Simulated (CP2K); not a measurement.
SrMg under changes of volume

One of the cells (29.659 Å³/atom); the others are scaled copies at fixed shape and fractional positions:

```xyz
2
Lattice="3.9000 0.0000 0.0000 0.0000 3.9000 0.0000 0.0000 0.0000 3.9000" Properties=species:S:1:pos:R:3 pbc="T T T"
Sr    1.9500    1.9500    1.9500
Mg    0.0000    0.0000    0.0000
```

```yaml
Program: CP2K 2026.2
Functional: r2SCAN
Potentials_or_basis: POTENTIAL_UZH Sr GTH-SCAN-q10, Mg GTH-SCAN-q10; TZVP-MOLOPT-SCAN-GTH basis
Density_cutoff: 19048 eV
k_mesh: 7 × 7 × 7
Occupations: fermi-dirac, width 0.05 eV
Spin: no spin polarisation
```

```tsv
volume (Å³/atom)	energy over the lowest point (meV/atom)	pressure (GPa)
27.880	?	?
28.473	133.42	9.3
29.066	100.28	8.4
29.659	70.60	7.5
30.253	44.15	6.7
30.846	20.67	5.9
31.439	0.00	5.2
```

Q: What does the run at 27.880 Å³/atom give?

A: Energy over the lowest point 170.21 meV/atom; pressure 10.4 GPa.

Worked out: A Birch-Murnaghan fit of order 3 (a polynomial in V^(-2/3)) to the other rows has no minimum within the range. It gives 170.33 meV/atom at 27.880 Å³/atom, against the run's 170.21, and -dE/dV = 10.5 GPa, against 10.4.

Energies are extrapolated to zero smearing.

Caveats: the basis of atomic orbitals isn't converged, which shifts pressures, moduli and gaps.

Run times: 7 timed runs behind this (r2SCAN single point; inputs of 2 atoms) needed 34 to 41 s of wall time each (median 41 s), on one thread of Arm Neoverse V1. Launch command: `OMP_NUM_THREADS=1 cp2k.psmp -i srmg_eos.inp -o srmg_eos.out`. The hosts were shared with other jobs, which can slow a run.
